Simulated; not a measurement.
# GeHBr (triplet): wave-function methods side by side, cc-pVDZ, part 2 of 2

Gaussian basis; cc-pVDZ, core rule «outside noble gas», up to 28 orbitals frozen. The steps go on from the part before.

## Step 9: CCSDTQ on ROHF

Input file in.yaml:

```yaml
crystal:
  periodic: [false, false, false]
  atoms:
    - {symbol: Ge, position_ang: [0.000000, -0.482260, 0.527082]}
    - {symbol: Br, position_ang: [0.000000, -0.416051, -1.771802]}
    - {symbol: H, position_ang: [0.000000, 0.898312, 1.244719]}
basis:
  gaussian: {orbitals: cc-pVDZ}
magnetization: {spin_polarized: false, initial_magnetization: 2}
correlation: {method: ccsdtq, electrons: outside_noble_gas}
```

Run with:

```bash
$ dft run in.yaml --threads 2 --pin off --events-out ev --progress --plain --max-ram 24576MiB --backend cuda --devices 0, --max-vram 18GiB
```

Log:

```text
Functional definition: HF
  name "HF"
  cite "Fock, Z. Phys. 61, 126 (1930) doi:10.1007/BF01340294"
  parent pbe
  exchange = exact_x
  correlation = 0
1151 factors; integrals over basis functions are off by at most 1.6e-7 eV
mean field evaluation 1: about -126485.2962 eV, gradient 9.6e0 eV
mean field evaluation 2: about -126485.3114 eV, gradient 9.6e0 eV
mean field evaluation 4: about -126486.0938 eV, gradient 1.7e0 eV
mean field evaluation 8: about -126486.1418 eV, gradient 1.6e-1 eV
mean field evaluation 16: about -126485.9349 eV, gradient 4.4e0 eV
mean field evaluation 32: about -126482.7381 eV, gradient 3.7e-2 eV
mean field evaluation 64: about -126481.7705 eV, gradient 1.4e1 eV
mean field -126486.14226670 eV, -4648.2799929148 hartree, gradient 2.5e-6 eV, S^2 2.000000; 1 other end points of the search recorded, 0 dependent functions left out
determinant -126486.14226670 eV, -4648.2799929148 hartree, with singles and doubles -126491.60708263 eV, -4648.4808211959 hartree
determinant -126482.73812153 eV, -4648.1548928871 hartree, with singles and doubles -126488.30109278 eV, -4648.3593283098 hartree
28 core orbitals not correlated: weight in the atoms' cores, before any rotation towards them, 0.999 or more for the frozen orbitals, at most 0.000 for the correlated occupied ones
reference -126486.14226670 eV, -4648.2799929148 hartree; 7, 5 occupied and 24, 26 virtual orbitals, 1151 factors
second order -4.74805218 eV of doubles, -0.03997400 eV of singles
cycle   1  -5.25738071 eV  change   -4.7e-1 eV  update   7.1e-2
cycle   2  -5.52050699 eV  change   -2.6e-1 eV  update   3.3e-2
cycle   3  -5.62771561 eV  change   -1.1e-1 eV  update   2.3e-2
cycle   4  -5.61756062 eV  change    1.0e-2 eV  update   9.4e-3
cycle   5  -5.62551269 eV  change   -8.0e-3 eV  update   6.1e-3
cycle   6  -5.63011446 eV  change   -4.6e-3 eV  update   3.1e-3
cycle   7  -5.62763381 eV  change    2.5e-3 eV  update   2.0e-3
cycle   8  -5.62730852 eV  change    3.3e-4 eV  update   9.0e-4
cycle   9  -5.62792870 eV  change   -6.2e-4 eV  update   6.3e-4
cycle  10  -5.62790052 eV  change    2.8e-5 eV  update   2.6e-4
cycle  11  -5.62795153 eV  change   -5.1e-5 eV  update   1.3e-4
cycle  12  -5.62794260 eV  change    8.9e-6 eV  update   8.1e-5
cycle  13  -5.62793083 eV  change    1.2e-5 eV  update   2.1e-5
cycle  14  -5.62793734 eV  change   -6.5e-6 eV  update   1.2e-5
cycle  15  -5.62794385 eV  change   -6.5e-6 eV  update   6.6e-6
cycle  16  -5.62794466 eV  change   -8.0e-7 eV  update   4.5e-6
cycle  17  -5.62794522 eV  change   -5.7e-7 eV  update   2.0e-6
cycle  18  -5.62794500 eV  change    2.3e-7 eV  update   9.4e-7
Total energy: -126491.77021170 eV, -4648.4868160787 hartree
```

It took 87 s on 1 × H100 (card shared with other runs) with 2 threads of AMD EPYC 7R13, shared host; peak host memory 0.93 GiB.

From the report: correlation -5.6279 eV; T1 0.024; largest double amplitude 0.04.

## Step 10: CCSDTQ on UHF

in.yaml: that of step 9 with these lines changed.

```diff
@@ -8,3 +8,3 @@
   gaussian: {orbitals: cc-pVDZ}
-magnetization: {spin_polarized: false, initial_magnetization: 2}
+magnetization: {spin_polarized: true, initial_magnetization: 2}
 correlation: {method: ccsdtq, electrons: outside_noble_gas}
```

The command is unchanged.

Log:

```text
Functional definition: HF
  name "HF"
  cite "Fock, Z. Phys. 61, 126 (1930) doi:10.1007/BF01340294"
  parent pbe
  exchange = exact_x
  correlation = 0
1151 factors; integrals over basis functions are off by at most 1.6e-7 eV
mean field evaluation 1: about -126485.3215 eV, gradient 7.7e0 eV
mean field evaluation 2: about -126485.3370 eV, gradient 7.8e0 eV
mean field evaluation 4: about -126486.1521 eV, gradient 1.6e0 eV
mean field evaluation 8: about -126486.2194 eV, gradient 5.2e-3 eV
mean field evaluation 16: about -126486.1346 eV, gradient 1.6e0 eV
mean field evaluation 32: about -126482.9566 eV, gradient 3.1e-2 eV
mean field evaluation 64: about -126482.8891 eV, gradient 1.1e-3 eV
mean field -126486.21943045 eV, -4648.2828286303 hartree, gradient 3.0e-6 eV, S^2 2.008630; 2 other end points of the search recorded, 0 dependent functions left out
determinant -126486.21943045 eV, -4648.2828286303 hartree, with singles and doubles -126491.61839195 eV, -4648.4812368057 hartree
determinant -126482.95663654 eV, -4648.1629231655 hartree, with singles and doubles -126488.31034284 eV, -4648.3596682434 hartree
determinant -126482.88911038 eV, -4648.1604416250 hartree, with singles and doubles -126488.55522279 eV, -4648.3686674155 hartree
28 core orbitals not correlated: weight in the atoms' cores, before any rotation towards them, 0.999 or more for the frozen orbitals, at most 0.000 for the correlated occupied ones
reference -126486.21943045 eV, -4648.2828286303 hartree; 7, 5 occupied and 24, 26 virtual orbitals, 1151 factors
second order -4.72620696 eV of doubles, -0.00000000 eV of singles
cycle   1  -5.19559110 eV  change   -4.7e-1 eV  update   7.0e-2
cycle   2  -5.45713457 eV  change   -2.6e-1 eV  update   3.2e-2
cycle   3  -5.56017718 eV  change   -1.0e-1 eV  update   2.2e-2
cycle   4  -5.55130390 eV  change    8.9e-3 eV  update   8.3e-3
cycle   5  -5.55805954 eV  change   -6.8e-3 eV  update   5.4e-3
cycle   6  -5.56229184 eV  change   -4.2e-3 eV  update   2.8e-3
cycle   7  -5.56035749 eV  change    1.9e-3 eV  update   1.8e-3
cycle   8  -5.55994021 eV  change    4.2e-4 eV  update   8.3e-4
cycle   9  -5.56047619 eV  change   -5.4e-4 eV  update   5.9e-4
cycle  10  -5.56045072 eV  change    2.5e-5 eV  update   2.4e-4
cycle  11  -5.56049234 eV  change   -4.2e-5 eV  update   1.3e-4
cycle  12  -5.56048934 eV  change    3.0e-6 eV  update   7.8e-5
cycle  13  -5.56047916 eV  change    1.0e-5 eV  update   2.0e-5
cycle  14  -5.56048495 eV  change   -5.8e-6 eV  update   1.1e-5
cycle  15  -5.56049069 eV  change   -5.7e-6 eV  update   5.6e-6
cycle  16  -5.56049177 eV  change   -1.1e-6 eV  update   3.5e-6
cycle  17  -5.56049255 eV  change   -7.8e-7 eV  update   1.6e-6
cycle  18  -5.56049241 eV  change    1.5e-7 eV  update   7.1e-7
Total energy: -126491.77992286 eV, -4648.4871729573 hartree
```

It took 74 s on 1 × H100 (card shared with other runs) with 2 threads of AMD EPYC 7R13, shared host; peak host memory 0.93 GiB.

From the report: ⟨S²⟩ of the determinant 2.009 (pure triplet: 2.00); correlation -5.5605 eV; T1 0.019; largest double amplitude 0.04.

## Step 11: CASSCF and MRCISD+Q, 12 electrons in 9 orbitals

Input file in.yaml:

```yaml
crystal:
  periodic: [false, false, false]
  atoms:
    - {symbol: Ge, position_ang: [0.000000, -0.482260, 0.527082]}
    - {symbol: Br, position_ang: [0.000000, -0.416051, -1.771802]}
    - {symbol: H, position_ang: [0.000000, 0.898312, 1.244719]}
basis:
  gaussian: {orbitals: cc-pVDZ}
magnetization: {spin_polarized: false, initial_magnetization: 2}
correlation: {method: fic_mrcisd_q, electrons: outside_noble_gas, active_space: {window: {electrons: 12, orbitals: 9}, shells: [{species: Br, l: s, shell: 4}, {species: Br, l: p, shell: 4}, {species: Ge, l: s, shell: 4}, {species: Ge, l: p, shell: 4}, {species: H, l: s, shell: 1}]}}
```

Run with:

```bash
$ dft run in.yaml --threads 1 --pin off --events-out ev --progress --plain --max-ram 4096MiB --backend cpu
```

Log:

```text
Functional definition: HF
  name "HF"
  cite "Fock, Z. Phys. 61, 126 (1930) doi:10.1007/BF01340294"
  parent pbe
  exchange = exact_x
  correlation = 0
1151 factors; integrals over basis functions are off by at most 1.6e-7 eV
mean field evaluation 1: about -126485.2962 eV, gradient 9.6e0 eV
mean field evaluation 2: about -126485.3114 eV, gradient 9.6e0 eV
mean field evaluation 4: about -126486.0931 eV, gradient 1.7e0 eV
mean field evaluation 8: about -126486.1418 eV, gradient 1.6e-1 eV
mean field -126486.14226670 eV, -4648.2799929148 hartree, gradient 2.5e-6 eV, S^2 2.000000; 0 other end points of the search recorded, 0 dependent functions left out
reference -126486.14226670 eV, -4648.2799929148 hartree; 35, 33 occupied and 24, 26 virtual orbitals, 1151 factors
state -126487.05586533 eV, -4648.3135670449 hartree
contracted CI cycle   1: correlation 0.00000000 eV, 0.0000000000 hartree, residual 1.61e1 eV
contracted CI cycle   2: correlation -4.19570954 eV, -0.1541894816 hartree, residual 2.84e0 eV
contracted CI cycle   3: correlation -4.33674686 eV, -0.1593725076 hartree, residual 5.75e-1 eV
contracted CI cycle   4: correlation -4.34277572 eV, -0.1595940641 hartree, residual 1.23e-1 eV
contracted CI cycle   5: correlation -4.34303638 eV, -0.1596036433 hartree, residual 2.53e-2 eV
contracted CI cycle   6: correlation -4.34304763 eV, -0.1596040565 hartree, residual 5.47e-3 eV
contracted CI cycle   7: correlation -4.34304816 eV, -0.1596040762 hartree, residual 1.25e-3 eV
contracted CI cycle   8: correlation -4.34304819 eV, -0.1596040771 hartree, residual 3.02e-4 eV
state -126487.05586533 eV, -4648.3135670449 hartree; corrected -126491.74231054 eV, -4648.4857907300 hartree
Total energy: -126491.74231054 eV, -4648.4857907300 hartree
Checks for a lower state left out: starts, orbital_swaps
```

Wall time 7 s (1 thread of AMD EPYC 7R13, shared host); peak memory 0.38 GiB.

From the report: 3,528 determinants; active occupations 2.00, 2.00, 2.00, 1.98, 1.97, 1.00, 1.00, 0.03, 0.02.

## Step 12: CASSCF and MRCISD+Q(relaxed), 12 electrons in 9 orbitals

Input file in.yaml:

```yaml
crystal:
  periodic: [false, false, false]
  atoms:
    - {symbol: Ge, position_ang: [0.000000, -0.482260, 0.527082]}
    - {symbol: Br, position_ang: [0.000000, -0.416051, -1.771802]}
    - {symbol: H, position_ang: [0.000000, 0.898312, 1.244719]}
basis:
  gaussian: {orbitals: cc-pVDZ}
magnetization: {spin_polarized: false, initial_magnetization: 2}
correlation: {method: fic_mrcisd_q_relaxed, electrons: outside_noble_gas, active_space: {window: {electrons: 12, orbitals: 9}, shells: [{species: Br, l: s, shell: 4}, {species: Br, l: p, shell: 4}, {species: Ge, l: s, shell: 4}, {species: Ge, l: p, shell: 4}, {species: H, l: s, shell: 1}]}}
```

Launched as before.

Log:

```text
Functional definition: HF
  name "HF"
  cite "Fock, Z. Phys. 61, 126 (1930) doi:10.1007/BF01340294"
  parent pbe
  exchange = exact_x
  correlation = 0
1151 factors; integrals over basis functions are off by at most 1.6e-7 eV
mean field evaluation 1: about -126485.2962 eV, gradient 9.6e0 eV
mean field evaluation 2: about -126485.3114 eV, gradient 9.6e0 eV
mean field evaluation 4: about -126486.0931 eV, gradient 1.7e0 eV
mean field evaluation 8: about -126486.1418 eV, gradient 1.6e-1 eV
mean field -126486.14226670 eV, -4648.2799929148 hartree, gradient 2.5e-6 eV, S^2 2.000000; 0 other end points of the search recorded, 0 dependent functions left out
reference -126486.14226670 eV, -4648.2799929148 hartree; 35, 33 occupied and 24, 26 virtual orbitals, 1151 factors
state -126487.05586533 eV, -4648.3135670449 hartree
contracted CI cycle   1: correlation 0.00000000 eV, 0.0000000000 hartree, residual 1.61e1 eV
contracted CI cycle   2: correlation -4.19570954 eV, -0.1541894816 hartree, residual 2.95e0 eV
contracted CI cycle   3: correlation -4.34973517 eV, -0.1598498192 hartree, residual 7.83e-1 eV
contracted CI cycle   4: correlation -4.36050687 eV, -0.1602456719 hartree, residual 2.62e-1 eV
contracted CI cycle   5: correlation -4.36185573 eV, -0.1602952416 hartree, residual 1.02e-1 eV
contracted CI cycle   6: correlation -4.36205186 eV, -0.1603024492 hartree, residual 4.34e-2 eV
contracted CI cycle   7: correlation -4.36209789 eV, -0.1603041406 hartree, residual 2.20e-2 eV
contracted CI cycle   8: correlation -4.36210736 eV, -0.1603044886 hartree, residual 9.87e-3 eV
contracted CI cycle   9: correlation -4.36210915 eV, -0.1603045545 hartree, residual 3.87e-3 eV
contracted CI cycle  10: correlation -4.36210944 eV, -0.1603045653 hartree, residual 1.64e-3 eV
state -126487.05586533 eV, -4648.3135670449 hartree; corrected -126491.76718605 eV, -4648.4867048879 hartree
Total energy: -126491.76718605 eV, -4648.4867048879 hartree
Checks for a lower state left out: starts, orbital_swaps
```

Wall time 8 s (1 thread of AMD EPYC 7R13, shared host); peak memory 0.38 GiB.

From the report: 3,528 determinants; active occupations 2.00, 2.00, 2.00, 1.98, 1.97, 1.00, 1.00, 0.03, 0.02.

## Step 13: CASSCF and NEVPT2, 12 electrons in 9 orbitals

Input file in.yaml:

```yaml
crystal:
  periodic: [false, false, false]
  atoms:
    - {symbol: Ge, position_ang: [0.000000, -0.482260, 0.527082]}
    - {symbol: Br, position_ang: [0.000000, -0.416051, -1.771802]}
    - {symbol: H, position_ang: [0.000000, 0.898312, 1.244719]}
basis:
  gaussian: {orbitals: cc-pVDZ}
magnetization: {spin_polarized: false, initial_magnetization: 2}
correlation: {method: sc_nevpt2, electrons: outside_noble_gas, active_space: {window: {electrons: 12, orbitals: 9}, shells: [{species: Br, l: s, shell: 4}, {species: Br, l: p, shell: 4}, {species: Ge, l: s, shell: 4}, {species: Ge, l: p, shell: 4}, {species: H, l: s, shell: 1}]}}
```

Launched as before.

Log:

```text
Functional definition: HF
  name "HF"
  cite "Fock, Z. Phys. 61, 126 (1930) doi:10.1007/BF01340294"
  parent pbe
  exchange = exact_x
  correlation = 0
1151 factors; integrals over basis functions are off by at most 1.6e-7 eV
mean field evaluation 1: about -126485.2962 eV, gradient 9.6e0 eV
mean field evaluation 2: about -126485.3114 eV, gradient 9.6e0 eV
mean field evaluation 4: about -126486.0931 eV, gradient 1.7e0 eV
mean field evaluation 8: about -126486.1418 eV, gradient 1.6e-1 eV
mean field -126486.14226670 eV, -4648.2799929148 hartree, gradient 2.5e-6 eV, S^2 2.000000; 0 other end points of the search recorded, 0 dependent functions left out
reference -126486.14226670 eV, -4648.2799929148 hartree; 35, 33 occupied and 24, 26 virtual orbitals, 1151 factors
state -126487.05586533 eV, -4648.3135670449 hartree
state -126487.05586533 eV, -4648.3135670449 hartree; corrected -126490.71078836 eV, -4648.4478829891 hartree
Total energy: -126490.71078836 eV, -4648.4478829891 hartree
Checks for a lower state left out: starts, orbital_swaps
```

Run time: 5.5 s. Hardware: 1 thread of AMD EPYC 7R13, shared host; peak memory 0.27 GiB.

From the report: 3,528 determinants; active occupations 2.00, 2.00, 2.00, 1.98, 1.97, 1.00, 1.00, 0.03, 0.02.

## Step 14: How many determinants matter

Natural occupations of the CASSCF valence state about the gap (report; correlated orbitals 3 to 9): 1.995, 1.981, 1.968, 1.005, 1.003, 0.032, 0.021. The count of effectively unpaired electrons, Σ n²(2 − n)², is 2.01; a single determinant of this spin has 2.

## Step 15: The ladder

The yardstick is UCCSDTQ, where the cluster series has nearly closed. Rows without a time come out of other runs: HF, MP2 and CCSD of CCSD(T), CCSDT of CCSDT(Q), CASSCF and MRCISD of the multireference runs. The times of RCCSD(T), UCCSD(T) include forces.

```
                   method  energy from the lowest ROHF (meV)  from UCCSDTQ (meV)        time
                      ROHF                               0.0             +5637.8            
                      UHF                             -77.2             +5560.6            
                     RMP2                           -4788.0              +849.8            
                     UMP2                           -4803.4              +834.4            
                     CISD                           -5085.2              +552.6       2.6 s
                    RCCSD                           -5465.5              +172.3            
                    UCCSD                           -5476.7              +161.1            
                 RCCSD(T)                           -5595.4               +42.4         6 s
                 UCCSD(T)                           -5605.1               +32.7         8 s
                  BCCD(T)                           -5595.7               +42.1       4.5 s
                   RCCSDT                           -5617.3               +20.5            
                   UCCSDT                           -5627.1               +10.7            
                RCCSDT(Q)                           -5627.6               +10.2        20 s
                UCCSDT(Q)                           -5638.2                -0.4        17 s
                  RCCSDTQ                           -5628.1                +9.7  87 s (GPU)
                  UCCSDTQ                           -5637.8                   0  74 s (GPU)
           CASSCF valence                            -913.7             +4724.1            
           NEVPT2 valence                           -4568.7             +1069.1       5.5 s
           MRCISD valence                           -5256.8              +381.0            
         MRCISD+Q valence                           -5600.2               +37.6         7 s
MRCISD+Q(relaxed) valence                           -5625.1               +12.7         8 s
```

Some runs used a GPU and others CPU threads alone; cost is compared among the CPU runs only.

Among the levels timed on like hardware, those that no quicker one beats, quickest first: CISD (2.6 s, +552.6 meV); BCCD(T) (4.5 s, +42.1 meV); MRCISD+Q valence (7 s, +37.6 meV); MRCISD+Q(relaxed) valence (8 s, +12.7 meV); UCCSDT(Q) (17 s, -0.4 meV).

## Step 16: Outcome

The summary covers parts 1 to 2.

```
                              quantity                                                                                                                    value
           UCCSDTQ from the ROHF energy                                                                                                               -5.6378 eV
                     RMP2 from UCCSDTQ                                                                                                               +849.8 meV
                     UMP2 from UCCSDTQ                                                                                                               +834.4 meV
                    RCCSD from UCCSDTQ                                                                                                               +172.3 meV
                 RCCSD(T) from UCCSDTQ                                                                                                                +42.4 meV
                 UCCSD(T) from UCCSDTQ                                                                                                                +32.7 meV
                RCCSDT(Q) from UCCSDTQ                                                                                                                +10.2 meV
                UCCSDT(Q) from UCCSDTQ                                                                                                                 -0.4 meV
           NEVPT2 valence from UCCSDTQ                                                                                                              +1069.1 meV
         MRCISD+Q valence from UCCSDTQ                                                                                                                +37.6 meV
MRCISD+Q(relaxed) valence from UCCSDTQ                                                                                                                +12.7 meV
     levels within 1 kcal/mol (43 meV)  RCCSD(T), UCCSD(T), BCCD(T), RCCSDT, UCCSDT, RCCSDT(Q), UCCSDT(Q), RCCSDTQ, MRCISD+Q valence, MRCISD+Q(relaxed) valence
                         T1 diagnostic                                                                                                                    0.023
        effectively unpaired electrons                                                                                                                     2.01
```

In words: RCCSD(T) misses by +42.4 meV, 0.8 % of the correlation energy. One determinant dominates. Of the multireference levels listed MRCISD+Q(relaxed) valence comes nearest in total energy (+12.7 meV), which doesn't show that its space is the better one. These misses are within one basis, not against nature; the frozen cores of restricted and unrestricted runs differ, which can shift their rows.

With open shells the CI space here admits some triples and quadruples, so it is larger than plain CISD.

UCCSDT(Q) reaches 0.4 meV from the reference in 17 s; the quickest level in the cost chart, CISD, takes 2.6 s and misses by 552.6 meV.
